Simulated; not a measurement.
**Molecular dynamics of K9P4Au2, charge -1**

The input (input.yaml):

```yaml
accuracy: low
crystal:
  lattice:
    - [5.769097, 0.0, 0.0]
    - [-2.884549, 4.996185, 0.0]
    - [0.0, 0.0, 19.088596]
  atoms:
    - { symbol: K, position: [-0.03950021, -0.01633209, 0.87165394] }
    - { symbol: K, position: [0.12190719, -0.04366448, 0.65722666] }
    - { symbol: K, position: [0.37652633, 0.66718582, 0.82094944] }
    - { symbol: K, position: [0.11868807, 0.01872214, 0.36161338] }
    - { symbol: K, position: [0.49366479, 0.64209671, 0.53448163] }
    - { symbol: K, position: [0.72730739, 0.41326292, 0.20970472] }
    - { symbol: K, position: [0.7601182, 0.22590865, 0.43878511] }
    - { symbol: K, position: [0.62759311, 0.25413794, 0.03515296] }
    - { symbol: K, position: [-0.02665914, 0.00221725, 0.15571206] }
    - { symbol: P, position: [0.26200279, 0.64129525, 0.11981205] }
    - { symbol: P, position: [0.76005993, 0.23087593, 0.61535813] }
    - { symbol: P, position: [0.7438134, 0.38284357, 0.86074365] }
    - { symbol: P, position: [0.4393878, 0.63156806, 0.35698936] }
    - { symbol: Au, position: [0.74222865, 0.27178156, 0.74163799] }
    - { symbol: Au, position: [0.40021146, 0.81970816, 0.23712863] }
total_charge: -1
basis:
  ecutwfc: 420.0
kpoints:
  mp_grid: { grid: [2, 2, 1] }
hamiltonian:
  xc: pbe
scf:
  occupations: { method: fermi_dirac, width: 0.05 }
  lower_state_search: "off"
md:
  timestep: 3.0
  n_steps: 300
  ensemble: nvt_langevin
  temperature: 1440.0
  initial_velocities: maxwell_boltzmann
  seed: 97171
  friction: 0.01
```

Run as:

```bash
$ dft run input.yaml --threads 2 --pin off --max-ram 5120MiB --backend cpu --events-out ev --progress --plain --runs-dir out
```

It goes on from the last frame of an earlier run, with new velocities.

Output, in part (step lines):

```
md step     0: t =     0.00 fs  T =  1344.0 K  F+E_penalty+E_count = -43160.65475691 eV  E_kin = 2.605882 eV  (13 SCF iters)
md step     1: t =     3.00 fs  T =  1399.9 K  F+E_penalty+E_count = -43160.64096367 eV  E_kin = 2.714298 eV  (11 SCF iters)
md step     2: t =     6.00 fs  T =  1359.6 K  F+E_penalty+E_count = -43160.60028991 eV  E_kin = 2.636197 eV  (12 SCF iters)
md step     3: t =     9.00 fs  T =  1277.0 K  F+E_penalty+E_count = -43160.54213272 eV  E_kin = 2.476028 eV  (12 SCF iters)
md step     4: t =    12.00 fs  T =  1386.3 K  F+E_penalty+E_count = -43160.47458776 eV  E_kin = 2.687845 eV  (12 SCF iters)
md step     5: t =    15.00 fs  T =  1329.1 K  F+E_penalty+E_count = -43160.41413910 eV  E_kin = 2.577069 eV  (8 SCF iters)
md step     6: t =    18.00 fs  T =  1448.5 K  F+E_penalty+E_count = -43160.38222759 eV  E_kin = 2.808417 eV  (9 SCF iters)
md step     7: t =    21.00 fs  T =  1310.5 K  F+E_penalty+E_count = -43160.38199284 eV  E_kin = 2.540962 eV  (8 SCF iters)
[... lines left out ...]
md step   299: t =   897.00 fs  T =  1039.3 K  F+E_penalty+E_count = -43160.28738821 eV  E_kin = 2.015025 eV  (8 SCF iters)
md step   300: t =   900.00 fs  T =  1259.5 K  F+E_penalty+E_count = -43160.40994029 eV  E_kin = 2.442133 eV  (10 SCF iters)
```

The steps, from the saved trajectory:

```json
{"time (fs)": "0", "T (K)": "1344", "potential energy less start (eV)": "0.000"}
{"time (fs)": "30", "T (K)": "1362", "potential energy less start (eV)": "0.170"}
{"time (fs)": "60", "T (K)": "1167", "potential energy less start (eV)": "0.256"}
{"time (fs)": "90", "T (K)": "1219", "potential energy less start (eV)": "0.302"}
{"time (fs)": "120", "T (K)": "861", "potential energy less start (eV)": "0.675"}
{"time (fs)": "150", "T (K)": "1653", "potential energy less start (eV)": "0.033"}
{"time (fs)": "180", "T (K)": "1406", "potential energy less start (eV)": "-0.328"}
{"time (fs)": "210", "T (K)": "1503", "potential energy less start (eV)": "0.297"}
{"time (fs)": "240", "T (K)": "1471", "potential energy less start (eV)": "0.773"}
{"time (fs)": "270", "T (K)": "2004", "potential energy less start (eV)": "0.621"}
{"time (fs)": "300", "T (K)": "1593", "potential energy less start (eV)": "1.565"}
{"time (fs)": "330", "T (K)": "1897", "potential energy less start (eV)": "1.179"}
{"time (fs)": "360", "T (K)": "1733", "potential energy less start (eV)": "1.355"}
{"time (fs)": "390", "T (K)": "1640", "potential energy less start (eV)": "1.351"}
{"time (fs)": "420", "T (K)": "1276", "potential energy less start (eV)": "2.315"}
{"time (fs)": "450", "T (K)": "1527", "potential energy less start (eV)": "1.020"}
{"time (fs)": "480", "T (K)": "1237", "potential energy less start (eV)": "0.906"}
{"time (fs)": "510", "T (K)": "1345", "potential energy less start (eV)": "1.214"}
{"time (fs)": "540", "T (K)": "1662", "potential energy less start (eV)": "0.864"}
{"time (fs)": "570", "T (K)": "1468", "potential energy less start (eV)": "0.513"}
{"time (fs)": "600", "T (K)": "1315", "potential energy less start (eV)": "0.221"}
{"time (fs)": "630", "T (K)": "1477", "potential energy less start (eV)": "0.229"}
{"time (fs)": "660", "T (K)": "1235", "potential energy less start (eV)": "0.286"}
{"time (fs)": "690", "T (K)": "914", "potential energy less start (eV)": "0.697"}
{"time (fs)": "720", "T (K)": "898", "potential energy less start (eV)": "0.029"}
{"time (fs)": "750", "T (K)": "1053", "potential energy less start (eV)": "-0.016"}
{"time (fs)": "780", "T (K)": "1587", "potential energy less start (eV)": "0.093"}
{"time (fs)": "810", "T (K)": "1117", "potential energy less start (eV)": "-0.209"}
{"time (fs)": "840", "T (K)": "1452", "potential energy less start (eV)": "-0.107"}
{"time (fs)": "870", "T (K)": "1104", "potential energy less start (eV)": "0.596"}
{"time (fs)": "900", "T (K)": "1260", "potential energy less start (eV)": "0.245"}
```

All steps were run. A run of 0.9 ps of so small a system gives no equilibrium averages. Limits of this set-up: coarse k mesh, no spin, though dangling bonds at a vacancy may carry it, a small cell, in which the defect meets its images, a typed lattice constant that wasn't relaxed here, low accuracy level, charged cell in a uniform background, uncorrected.

Mean squared displacements from the first frame to the last, about the centre of mass: K 0.37 Å², P 0.18 Å², Au 0.12 Å².

Last frame:

```xyz
15
Lattice="5.7691 0.0000 0.0000 -2.8845 4.9962 0.0000 0.0000 0.0000 19.0886" Properties=species:S:1:pos:R:3
K -0.326 -0.120 16.945
K 0.781 0.158 13.036
K -0.068 3.403 16.139
K 0.454 -0.071 6.343
K 0.894 2.748 10.796
K 2.790 2.327 4.411
K 3.808 1.169 8.351
K 2.830 1.826 0.175
K -0.719 0.090 2.662
P -0.832 3.224 2.280
P 4.074 1.195 11.829
P 2.819 1.381 16.551
P 0.694 2.753 6.760
Au 3.467 1.158 14.304
Au -0.192 3.420 4.595
```

The run took 45 min on 2 threads of Arm Neoverse N1 (shared host), peak memory 1.1 GiB.
